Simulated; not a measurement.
# Ta (Im-3m): relaxation of cell and ions

What cell does Ta (Im-3m) relax to? A script is to give a relaxation of cell and ions; the system is Ta (Im-3m).

Program: an electronic-structure code, driven from Python. Level of theory: DFT PBE, plane waves, PAW. These are calculated values, not measurements.

### Step 1. Starting point

Symmetry: Im-3m, No. 229, cubic system. The conventional cell has a = 3.303 Å, b = 3.303 Å, c = 3.303 Å, α = 90.00°, β = 90.00°, γ = 90.00°. Ta (site symmetry m-3m) is surrounded by 8 Ta at 2.86 Å.

No structure file is read: the coordinates are typed or built in the script.

### Step 2. The script

Input file vcrelax.py:

```python
from pathlib import Path

import dft
from ase import Atoms
from ase.neighborlist import neighbor_list
import matplotlib.pyplot as plt
import numpy as np

def edges_and_angles(cell):
    cell = np.asarray(cell)
    a, b, c = np.linalg.norm(cell, axis=1)
    cosines = cell[1] @ cell[2] / (b * c), cell[0] @ cell[2] / (a * c), cell[0] @ cell[1] / (a * b)
    return (a, b, c, *np.degrees(np.arccos(cosines)))


def main() -> None:
    cell = (
        dft.Lattice.from_parameters(2.860101, 2.860101, 2.860101, alpha=109.47122, beta=109.47122, gamma=109.47122)
        .atom("Ta", [0.0, 0.0, 0.0])
    )

    setup = (
        cell.calculation()
        .basis(420)
        .functional("pbe")
        .occupations("Fermi-Dirac", width=0.1)
        .pseudopotentials("paw")
        .kpoints(14)
        .relax(force_tolerance=0.05, cell=True)
    )
    steps = []


    def collect(event):
        if event["event"] == "relax_step":
            steps.append(event["data"])


    res = setup.session().plan().execute(on_event=collect)
    report = res.report
    for s in steps:
        flag = "" if s["accepted"] else "  (rejected)"
        print("step %2d  E = %.5f eV  largest force component = %.4f eV/A%s" % (s["step"], s["lagrangian_ev"], s["allowed_force_max_ev_ang"], flag))

    first, last = steps[0], steps[-1]
    symbols = [site.symbol for site in res.lattice.sites]
    print(f"energy gained {first['lagrangian_ev'] - last['lagrangian_ev']:.4f} eV in {len(steps) - 1} steps")
    for label, vectors in (("before", first["cell_ang"]), ("after", res.lattice.cell_ang)):
        print(label, "a b c (A) {:.4f} {:.4f} {:.4f}  angles {:.2f} {:.2f} {:.2f}".format(*edges_and_angles(vectors)), f" V = {abs(np.linalg.det(vectors)):.3f} A^3")
    print("final stress xx yy zz (GPa, compression positive):", np.round(np.diag(report["stress_gpa"]), 3) + 0.0)

    change = np.array(last["positions_ang"]) @ np.linalg.inv(last["cell_ang"]) - np.array(first["positions_ang"]) @ np.linalg.inv(first["cell_ang"])
    moved = np.linalg.norm(change @ np.array(last["cell_ang"]), axis=1)
    print("displacement within the cell, strain taken out (A):", " ".join(f"{s}:{d:.3f}" for s, d in zip(symbols, moved)))

    fig, (top, bottom) = plt.subplots(2, 1, sharex=True, figsize=(4.5, 4))
    top.plot([s["lagrangian_ev"] - last["lagrangian_ev"] for s in steps], "o-")
    top.set_ylabel("E - E(final) (eV)")
    bottom.semilogy([max(s["allowed_force_max_ev_ang"], 1e-6) for s in steps], "s-")
    bottom.set(xlabel="step", ylabel="largest force (eV/A)")
    fig.tight_layout()
    fig.savefig("relax.png", dpi=100)

    print("atom   start x y z (A)              end x y z (A)")
    for symbol, a, b in zip(symbols, first["positions_ang"], last["positions_ang"]):
        print(f"{symbol:3s}", " ".join(f"{v:8.4f}" for v in a), "  ", " ".join(f"{v:8.4f}" for v in b))

    final = Atoms(symbols, positions=last["positions_ang"], cell=res.lattice.cell_ang, pbc=True)
    i, j, d = neighbor_list("ijd", final, 4.5)
    print("neighbours within 1.2 times the shortest distance of each atom (A)")
    for atom in range(len(final)):
        near = [m for m in np.argsort(d) if i[m] == atom]
        shell = [m for m in near if d[m] < 1.2 * d[near[0]]]
        print(f"{symbols[atom]}{atom} ({len(shell)}):", ", ".join(f"{symbols[j[m]]} {d[m]:.3f}" for m in shell))

    print(f"free energy      {report['free_energy_ev']:.5f} eV")
    print(f"per atom         {report['free_energy_ev'] / len(res.lattice.sites):.5f} eV")
    print(f"SCF iterations   {report['n_iterations']}  (converged: {report['converged']})")

    lines = ["| quantity | value |", "|---|---|"]
    lines.append(f"| free energy per atom | {report['free_energy_ev'] / len(res.lattice.sites):.4f} eV |")
    lines.append(f"| Fermi level | {report['fermi_energy_ev']:.3f} eV |")
    lines.append(f"| volume per atom | {report['setup']['cell_volume_ang3'] / len(res.lattice.sites):.3f} A^3 |")
    lines.append(f"| valence electrons | {report['n_electrons']:g} |")
    Path("summary.md").write_text("\n".join(lines) + "\n")

    print(setup.to_yaml())


if __name__ == "__main__":
    main()
```

### Step 3. The run

Run with:

```bash
$ python vcrelax.py
```

What it wrote:

```text
step  1  E = -9932.27254 eV  largest force component = 0.0000 eV/A
step  2  E = -9932.25176 eV  largest force component = 0.0000 eV/A  (rejected)
step  3  E = -9932.27513 eV  largest force component = 0.0000 eV/A
step  4  E = -9932.27515 eV  largest force component = 0.0000 eV/A
step  5  E = -9932.27525 eV  largest force component = 0.0000 eV/A
energy gained 0.0027 eV in 4 steps
before a b c (A) 2.8601 2.8601 2.8601  angles 109.47 109.47 109.47  V = 18.010 A^3
after a b c (A) 2.8749 2.8749 2.8749  angles 109.47 109.47 109.47  V = 18.291 A^3
final stress xx yy zz (GPa, compression positive): [0.002 0.002 0.002]
displacement within the cell, strain taken out (A): Ta:0.000
atom   start x y z (A)              end x y z (A)
Ta    0.0000   0.0000   0.0000      0.0000   0.0000   0.0000
neighbours within 1.2 times the shortest distance of each atom (A)
Ta0 (14): Ta 2.875, Ta 2.875, Ta 2.875, Ta 2.875, Ta 2.875, Ta 2.875, Ta 2.875, Ta 2.875, Ta 3.320, Ta 3.320, Ta 3.320, Ta 3.320, Ta 3.320, Ta 3.320
free energy      -9932.27525 eV
per atom         -9932.27525 eV
SCF iterations   4  (converged: True)
crystal:
  lattice:
    a: 2.860101
    b: 2.860101
    c: 2.860101
    alpha: 109.47122
    beta: 109.47122
    gamma: 109.47122
  atoms:
    - { symbol: Ta, position: [0.0, 0.0, 0.0] }
basis:
  ecutwfc: 420.0
kpoints:
  mp_grid:
    grid: [14, 14, 14]
hamiltonian:
  xc: pbe
  pseudopotentials:
    kind: paw
scf:
  occupations:
    method: fermi_dirac
    width: 0.1
relax:
  f_tol: 0.05
  cell: {}
```

Run time: 6.6 s. Hardware: 1 thread of Arm Neoverse V1, shared host; peak memory 0.42 GiB.

summary.md, as written:

```text
| quantity | value |
|---|---|
| free energy per atom | -9932.2753 eV |
| Fermi level | 18.338 eV |
| volume per atom | 18.291 A^3 |
| valence electrons | 13 |
```

### Step 4. Size and end state of the run

From the engine's report, whether the script printed it or not:

| item | value |
| --- | --- |
| SCF cycles in all | 22 |
| k-points solved | 104 |
| plane waves | 369 |
| bands | 11 |
| valence electrons | 13 |
| free energy (eV) | -9932.27525 |
| Fermi level (eV) | 18.338 |
| pressure (GPa; positive when compressed) | 0.00 |

### Step 5. Path of the relaxation

The steps of the relaxation:

| step | E - E(step 1) (eV/cell) | largest force component (eV/Å) | pressure (GPa) | volume (Å³) |
| --- | --- | --- | --- | --- |
| 1 | 0.0000 | 0.0000 | 3.14 | 18.01 |
| 2 | 0.0208 | 0.0000 | -8.27 | 19.15 |
| 3 | -0.0026 | 0.0000 | -0.22 | 18.31 |
| 4 | -0.0026 | 0.0000 | 0.00 | 18.29 |
| 5 | -0.0027 | 0.0000 | 0.00 | 18.29 |

Step 1 is the start. Step 5 repeats the geometry before it on a plane-wave basis chosen anew for that cell, so its energy need not be comparable with the rows above. Step 2 was tried and not accepted.

Lengths and angles in the start's conventional setting:

|  | before | after | change |
| --- | --- | --- | --- |
| a (Å) | 3.303 | 3.320 | +0.5 % |
| b (Å) | 3.303 | 3.320 | +0.5 % |
| c (Å) | 3.303 | 3.320 | +0.5 % |
| volume (Å³/atom) | 18.01 | 18.29 | +1.6 % |
| shortest distance (Å) | 2.860 | 2.875 | +0.5 % |
| space group (0.01 Å) | Im-3m | Im-3m | same |

The run keeps the 48 symmetry operations of the start, so it could not have lowered the symmetry.

### Step 6. Outcome

```
                                         quantity                                                                      value
                                      free energy                                                              -9932.2753 eV
                          moves of the relaxation                                                                          2
energy gained (ahead of the last change of basis)                                                               2.6 meV/atom
                     last largest force component                                                                0.0000 eV/Å
                        relaxed conventional cell  a = 3.320 Å, b = 3.320 Å, c = 3.320 Å, α = 90.00°, β = 90.00°, γ = 90.00°
                           space group at the end                                                                      Im-3m
```

The volume grew by 1.6 % over 2 moves, and the space group stayed Im-3m. Caveats:
- Energies along a relaxation are free energies. Rows at an unchanged volume are solved on a plane-wave basis chosen afresh for that cell, so the energy jumps there and such rows are no steps of the walk.
- Edges and angles that the script prints are those of the cell as typed, here a primitive one.
- Spin-orbit coupling, which matters for elements this heavy, is left out.
